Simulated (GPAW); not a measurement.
Runs of GPAW 26.7.0 on Mg3GaO4. It takes space group Pm-3m (No. 221, cubic). Conventional cell: a = 4.363 Å, b = 4.363 Å, c = 4.363 Å, α = 90.00°, β = 90.00°, γ = 90.00°. Ga (site symmetry m-3m) has 6 O at 2.18 Å as nearest neighbours. Mg (site symmetry 4/mmm) has 6 O at 2.18 Å as nearest neighbours. Around O (site symmetry 4/mmm) lie 2 Ga at 2.18 Å and 4 Mg at 2.18 Å. O (site symmetry m-3m) has 6 Mg at 2.18 Å as nearest neighbours. The cell comes from a database or a generator and needn't be the stable form of this composition.

| task | level | spin | cell | k mesh | optimizer | fmax | max steps | convergence | band path | gap on the mesh (eV) | pressure (GPa) | relaxed volume (Å³/atom) |
| --- | --- | --- | --- | --- | --- | --- | --- | --- | --- | --- | --- | --- |
| relaxation of cell and atoms | PBEsol+D3(BJ) | off | relaxed | 5 × 5 × 5 | BFGS | 0.02 eV/Å | 60 | density=1e-05 forces=0.0001 | - | none | 0.0 | 9.87 |
| relaxation of cell and atoms | PBEsol+D3(BJ)+ATM | off | relaxed | 5 × 5 × 5 | BFGS | 0.02 eV/Å | 60 | density=1e-05 forces=0.0001 | - | none | 0.0 | 9.91 |
| relaxation of cell and atoms | PBEsol+D3 | off | relaxed | 5 × 5 × 5 | BFGS | 0.02 eV/Å | 60 | density=1e-05 forces=0.0001 | - | none | 0.0 | (a) |
| band structure | PBEsol | off | as given | 6 × 6 × 6 | - | - | - | - | GXMGRX,MR | - | -4.2 | - |
| band structure | PBEsol | SOC, no magnetisation | as given | 6 × 6 × 6 | - | - | - | - | GXMGRX,MR | - | -4.2 | - |
| relaxation of cell and atoms | PBEsol+D4 | off | relaxed | 5 × 5 × 5 | BFGS | 0.02 eV/Å | 60 | density=1e-05 forces=0.0001 | - | none | 0.0 | (b) |
| relaxation of cell and atoms | PBEsol | off | relaxed | 5 × 5 × 5 | BFGS | 0.02 eV/Å | 60 | density=1e-05 forces=0.0001 | - | none | 0.1 | 10.09 |

Alike in all rows: potentials or basis PAW data sets generated in the run's folder for this functional, pw; cutoff (eV) 800; smearing fermi-dirac 0.05 eV.

Task: Fill in the values left out.

Result: (a) 9.94; (b) 9.99.

Caveats: the data sets keep Ga 3d, Li 1s and Be 1s frozen, and some such compounds lay over 1.5 % in volume off other programs; an odd number of electrons without spin polarisation forces a metal (some runs); a magnetic or distorted state may lie lower (some runs); the real-space grid changes only in steps as the cell moves (some runs); pairwise dispersion overbinds metals, which lowers pressure and volume (some runs); spin-orbit coupling was added after a scalar SCF, so levels and gaps hold it while energy, forces, pressure and moments don't (some runs); this program's spin-orbit splittings come out too wide for heavy elements (some runs).

A k mesh can miss the band edges, and rows without SOC leave out spin-orbit coupling on Ga.

A gap of «none» marks a metal or a gap under the smearing width.

Run times: 7 timed runs behind this (inputs of 8 atoms) took 96 s to 4.7 min of wall time each (median 2.1 min), on one thread of Arm Neoverse V1 or Arm Neoverse V2. Of these: PBEsol cell relaxation, 96 s; PBEsol+D3(BJ) cell relaxation, 2 min; PBEsol+D3 cell relaxation, 2.1 min; PBEsol+D4 cell relaxation, 2.2 min; PBEsol band structure (2 runs), 4.7 min each. The times give a sense of scale, and aren't a controlled comparison. The hosts were shared with other jobs.
